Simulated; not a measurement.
# Mg: energies, forces and stress near the listed structure, part 2 of 2

How do energy, forces, pressure and gap of Mg change under further strains and shifts, distortions that keep the symmetry, other functionals? Each case is one self-consistent run.

DFT PBEsol, scalar-relativistic, plane waves, PAW.

## 6. Variant: lower_state_search off, accuracy low, ecutwfc left out

input.yaml

```yaml
crystal:
  lattice:
    - [0.0, 2.255836361, 2.255836361]
    - [2.255836361, 0.0, 2.255836361]
    - [2.255836361, 2.255836361, 0.0]
  atoms:
    - { symbol: Mg, position: [0.0, 0.0, 0.0] }
kpoints:
  mp_grid: { grid: [16, 16, 16] }
hamiltonian:
  xc: pbe
scf:
  occupations: { method: gaussian, width: 0.1 }
  lower_state_search: "off"
output:
  forces: true
  eigenvalues: true
  stress: true
accuracy: low
```

Command:

```console
$ dft run input.yaml --threads 1 --pin off --max-ram 1331MiB --backend cpu --events-out ev --progress --plain --runs-dir out
```

The log of the run, cut to the lines that bear on the results:

```text
Warning: RAYON_NUM_THREADS=1 ignored (pool sized by the plan → 1); use --threads N
[...]
Pseudopotentials: kind: paw
Pseudopotential: Mg, paw, valence charge 10, recommended cutoff 420 eV (normal), Mg.paw
Functional definition: PBE
[...]
Crystal: 1 atoms, lattice volume = 22.959 Å³
Basis set: ecut = 420 eV, 459 PW (Γ), exchange–correlation on 48×48×48 points (8 copies of the dense FFT grid, shifted against one another)
Bands: 9, of which v1, the nominal top of the filled ones, is band 5 counted from 1 (4 counted from 0)
Symmetry: 48 space group operations
Space group: Fm-3m (ITA 225), of the structure as read, at distance tolerance 2.8e-5 Å
k-points: 145 of 4096
[...]
SCF iter   1: F=—  HF=-1923.789107 eV  |F-HF|=—  |Δ(HF+E_count)|=         —  Δρ=4.44e-4  dr2=1.85e-5  ethr=1.77e-3  ⟨swp⟩=5.3  Hψ=9114  notcnv=0
[...]
SCF iter   6: F=-1923.789231 eV  HF=-1923.789231 eV  |F-HF|=8.07e-11  |Δ(HF+E_count)|=   2.87e-9  Δρ=7.63e-7  dr2=6.72e-11  ethr=3.84e-11  ⟨swp⟩=2.0  Hψ=3979  notcnv=0
[...]
SCF converged after 6 iterations
Free energy (F): -1923.789231 eV
[...]
E sigma→0 (E₀):  -1923.787825 eV
Entropy (-TS):   -0.002813 eV (-2.813 meV/atom)
Fermi energy:    5.629468 eV
[...]
--- Forces (eV/Å), atoms counted from 1 ---
  atom   1  Mg     0.00000000     0.00000000     0.00000000
[...]
--- Stress (GPa, compression-positive) ---
        0.256375      -0.000000      -0.000000
       -0.000000       0.256375       0.000000
       -0.000000       0.000000       0.256375
  P = ⅓ Tr σ = 0.2564 GPa (2.564 kbar)
--- Band table (eV; the first three rows and the last of 145) ---
  k-point 0: bands = ["-70.3440", "-37.0816", "-37.0816", "-37.0816", "-1.2817", "17.9805", "17.9805", "17.9805", "19.9341"]
[...]
```

It took 4.9 s on 1 thread of an x86-64 CPU, shared host; peak memory 0.29 GiB.

| run | ending | energy change | pressure (GPa) | gap (eV) | force (eV/Å) | cycles | time |
| --- | --- | --- | --- | --- | --- | --- | --- |
| step 5 | converged | 0 | 0.3 | 0.00 | 0.00 | 6 | 4.3 s |
| variant | converged | 0.0 meV/atom | 0.3 | 0.00 | 0.00 | 6 | 4.9 s |

The changed input (search for lower states) leaves the energy the same to the digits printed.

## 7. A distortion of lower symmetry

The change: strain xx, yy, zz, yz, xz, xy = +5.4, +2.2, +4.9, +0.0, +1.5, +0.0 %.

input.yaml

```yaml
crystal:
  lattice:
    - [0.0330130058, 2.2925523891, 2.3532819565]
    - [2.3994911875, 0.0, 2.3862949622]
    - [2.3664781818, 2.2925523891, 0.0330130058]
  atoms:
    - { symbol: Mg, position: [0.0, 0.0, 0.0] }
basis:
  ecutwfc: 420
kpoints:
  mp_grid: { grid: [14, 14, 14] }
hamiltonian:
  xc: pbesol
scf:
  occupations: { method: gaussian, width: 0.1 }
output:
  forces: true
  stress: true
  eigenvalues: true
```

Command:

```console
$ dft run input.yaml --threads 1 --pin off --max-ram 1331MiB --backend cpu --events-out ev --progress --plain --runs-dir out
```

The log of the run, cut to the lines that bear on the results:

```text
Warning: RAYON_NUM_THREADS=1 ignored (pool sized by the plan → 1); use --threads N
[...]
[... 3 set-up lines as earlier in the session ...]
[...]
Crystal: 1 atoms, lattice volume = 25.529 Å³
Basis set: ecut = 420 eV, 531 PW (Γ), exchange–correlation on 48×48×48 points (8 copies of the dense FFT grid, shifted against one another)
Bands: 9, of which v1, the nominal top of the filled ones, is band 5 counted from 1 (4 counted from 0)
[... 1 set-up line as earlier in the session ...]
Space group: C2/m (ITA 12), of the structure as read, at distance tolerance 2.9e-5 Å
k-points: 744 of 2744
[...]
SCF iter   1: F=—  HF=-1912.007492 eV  |F-HF|=—  |Δ(HF+E_count)|=         —  Δρ=1.62e-3  dr2=2.37e-4  ethr=1.77e-3  ⟨swp⟩=5.4  Hψ=46734  notcnv=0
[...]
SCF iter   6: F=-1912.007238 eV  HF=-1912.007238 eV  |F-HF|=1.63e-9  |Δ(HF+E_count)|=   4.88e-8  Δρ=3.01e-6  dr2=7.98e-10  ethr=3.98e-10  ⟨swp⟩=2.8  Hψ=23887  notcnv=0
[...]
SCF converged after 6 iterations
Free energy (F): -1912.007238 eV
[...]
E sigma→0 (E₀):  -1912.006232 eV
Entropy (-TS):   -0.002011 eV (-2.011 meV/atom)
Fermi energy:    4.747053 eV
[...]
--- Forces (eV/Å), atoms counted from 1 ---
  atom   1  Mg     0.00000000     0.00000000     0.00000000
[...]
--- Stress (GPa, compression-positive) ---
       -3.682633       0.000000      -0.698064
        0.000000      -2.859019       0.000000
       -0.698064       0.000000      -3.528894
  P = ⅓ Tr σ = -3.3568 GPa (-33.568 kbar)
--- Band table (eV; the first three rows and the last of 744) ---
  k-point 0: bands = ["-71.0264", "-37.9578", "-37.9578", "-37.9545", "-1.7079", "16.0979", "16.6056", "16.7705", "17.5347"]
[...]
```

Run time: 21 s. Hardware: 1 thread of an x86-64 CPU, shared host; peak memory 0.46 GiB.

## 8. Changed: xc lda, ecutwfc left out

input.yaml, as its differences from that of step 7:

```diff
@@ -7,4 +7,2 @@
     - { symbol: Mg, position: [0.0, 0.0, 0.0] }
-basis:
-  ecutwfc: 420
 kpoints:
@@ -12,3 +10,3 @@
 hamiltonian:
-  xc: pbesol
+  xc: lda
 scf:
@@ -17,3 +15,3 @@
   forces: true
+  eigenvalues: true
   stress: true
-  eigenvalues: true
```

Command:

```console
$ dft run input.yaml --threads 1 --pin off --max-ram 1331MiB --backend cpu --events-out ev --progress --plain --runs-dir out
```

The log of the run, cut to the lines that bear on the results:

```text
Warning: RAYON_NUM_THREADS=1 ignored (pool sized by the plan → 1); use --threads N
[...]
[... 2 set-up lines as earlier in the session ...]
Functional definition: SPW92
[...]
Crystal: 1 atoms, lattice volume = 25.529 Å³
Basis set: ecut = 420 eV, 531 PW (Γ)
Bands: 9, of which v1, the nominal top of the filled ones, is band 5 counted from 1 (4 counted from 0)
[... 2 set-up lines as earlier in the session ...]
k-points: 744 of 2744
[...]
SCF iter   1: F=—  HF=-1901.536460 eV  |F-HF|=—  |Δ(HF+E_count)|=         —  Δρ=5.66e-3  dr2=3.01e-3  ethr=1.77e-3  ⟨swp⟩=5.5  Hψ=47047  notcnv=0
[...]
SCF iter   6: F=-1901.533212 eV  HF=-1901.533212 eV  |F-HF|=2.32e-11  |Δ(HF+E_count)|=   5.97e-9  Δρ=2.68e-7  dr2=7.37e-12  ethr=2.89e-11  ⟨swp⟩=1.5  Hψ=20709  notcnv=0
the search or the solves at the SCF's close seem to have found levels that the self-consistency loop had missed (the run counts 1). By its estimate they hold under 1e-12 electrons; where the run keeps them, the occupations were computed again with them
[...]
SCF converged after 6 iterations
Free energy (F): -1901.533212 eV
[...]
E sigma→0 (E₀):  -1901.532225 eV
Entropy (-TS):   -0.001974 eV (-1.974 meV/atom)
Fermi energy:    4.604948 eV
[...]
--- Forces (eV/Å), atoms counted from 1 ---
  atom   1  Mg     0.00000000     0.00000000     0.00000000
[...]
--- Stress (GPa, compression-positive) ---
       -4.741012       0.000000      -0.642983
        0.000000      -3.899353       0.000000
       -0.642983       0.000000      -4.587794
  P = ⅓ Tr σ = -4.4094 GPa (-44.094 kbar)
--- Band table (eV; the first three rows and the last of 744) ---
  k-point 0: bands = ["-70.8486", "-38.2651", "-38.2649", "-38.2616", "-1.8416", "15.9036", "16.4133", "16.5674", "17.2082"]
[...]
```

Wall time 27 s (1 thread of an x86-64 CPU, shared host); peak memory 0.46 GiB.

| run | ending | energy change | pressure (GPa) | gap (eV) | force (eV/Å) | cycles | time |
| --- | --- | --- | --- | --- | --- | --- | --- |
| step 7 | converged | - | -3.4 | 0.00 | 0.00 | 6 | 21 s |
| variant | converged | not comparable | -4.4 | 0.00 | 0.00 | 6 | 27 s |

A change of functional puts the total energy on another scale; the pressure goes from -3.4 to -4.4 GPa. At this fixed cell a lower pressure means that this functional prefers a smaller volume than the reference.

## 9. A distortion of lower symmetry

What differs from the listed cell: strain xx, yy, zz, yz, xz, xy = +1.8, +1.8, +0.3, +0.0, +0.0, +0.0 %.

input.yaml, as its differences from that of step 7:

```diff
@@ -2,5 +2,5 @@
   lattice:
-    - [0.0330130058, 2.2925523891, 2.3532819565]
-    - [2.3994911875, 0.0, 2.3862949622]
-    - [2.3664781818, 2.2925523891, 0.0330130058]
+    - [0.0, 2.2856625232, 2.2519986832]
+    - [2.2856625232, 0.0, 2.2519986832]
+    - [2.2856625232, 2.2856625232, 0.0]
   atoms:
```

Command:

```console
$ dft run input.yaml --threads 1 --pin off --max-ram 1331MiB --backend cpu --events-out ev --progress --plain --runs-dir out
```

The log of the run, cut to the lines that bear on the results:

```text
Warning: RAYON_NUM_THREADS=1 ignored (pool sized by the plan → 1); use --threads N
[...]
[... 3 set-up lines as earlier in the session ...]
[...]
Crystal: 1 atoms, lattice volume = 23.530 Å³
Basis set: ecut = 420 eV, 459 PW (Γ), exchange–correlation on 48×48×48 points (8 copies of the dense FFT grid, shifted against one another)
Bands: 9, of which v1, the nominal top of the filled ones, is band 5 counted from 1 (4 counted from 0)
Symmetry: 16 space group operations
Space group: I4/mmm (ITA 139), of the structure as read, at distance tolerance 2.9e-5 Å
k-points: 244 of 2744
[...]
SCF iter   1: F=—  HF=-1912.039865 eV  |F-HF|=—  |Δ(HF+E_count)|=         —  Δρ=1.90e-3  dr2=3.07e-4  ethr=1.77e-3  ⟨swp⟩=5.3  Hψ=15285  notcnv=0
[...]
SCF iter   6: F=-1912.039536 eV  HF=-1912.039536 eV  |F-HF|=2.84e-11  |Δ(HF+E_count)|=   1.80e-9  Δρ=4.08e-7  dr2=2.05e-11  ethr=2.21e-11  ⟨swp⟩=2.0  Hψ=6681  notcnv=0
[...]
SCF converged after 6 iterations
Free energy (F): -1912.039536 eV
[...]
E sigma→0 (E₀):  -1912.038827 eV
Entropy (-TS):   -0.001419 eV (-1.419 meV/atom)
Fermi energy:    5.383779 eV
[...]
--- Forces (eV/Å), atoms counted from 1 ---
  atom   1  Mg     0.00000000     0.00000000     0.00000000
[...]
--- Stress (GPa, compression-positive) ---
       -1.383935       0.000000       0.000000
        0.000000      -1.383935       0.000000
        0.000000       0.000000      -0.795472
  P = ⅓ Tr σ = -1.1878 GPa (-11.878 kbar)
--- Band table (eV; the first three rows and the last of 244) ---
  k-point 0: bands = ["-70.2714", "-37.1987", "-37.1978", "-37.1978", "-1.4175", "17.5715", "17.5715", "17.6762", "19.3755"]
[...]
```

Run time: 6.7 s. Hardware: 1 thread of an x86-64 CPU, shared host; peak memory 0.33 GiB.

## 10. All points side by side

This closing draws on all 2 parts.

| step | case | energy (meV/atom) | pressure (GPa) | largest force (eV/Å) | gap on the mesh (eV) |
| --- | --- | --- | --- | --- | --- |
| 2 | a change within the space group | +0.0 | -0.1 | 0.00 | 0.00 |
| 3 | a change within the space group | +22.1 | -2.9 | 0.00 | 0.00 |
| 4 | a change within a subgroup | +54.3* | -3.0 | 0.00 | 0.00 |
| 5 | another functional, on a distorted cell: PBE | n/a | 0.3 | 0.00 | 0.00 |
| 7 | a distortion of lower symmetry | +29.6* | -3.4 | 0.00 | 0.00 |
| 9 | a distortion of lower symmetry | -2.9* | -1.2 | 0.00 | 0.00 |

Energies are counted from step 2, with the smearing taken to zero; a star marks another k mesh, which can shift energies by itself, so starred rows don't rank against the others. Other atoms or functionals have another zero of energy (n/a). A gap of 0.00 means none on the mesh at this level.

The distorted cells of the listed formula and level show no gap on the mesh.
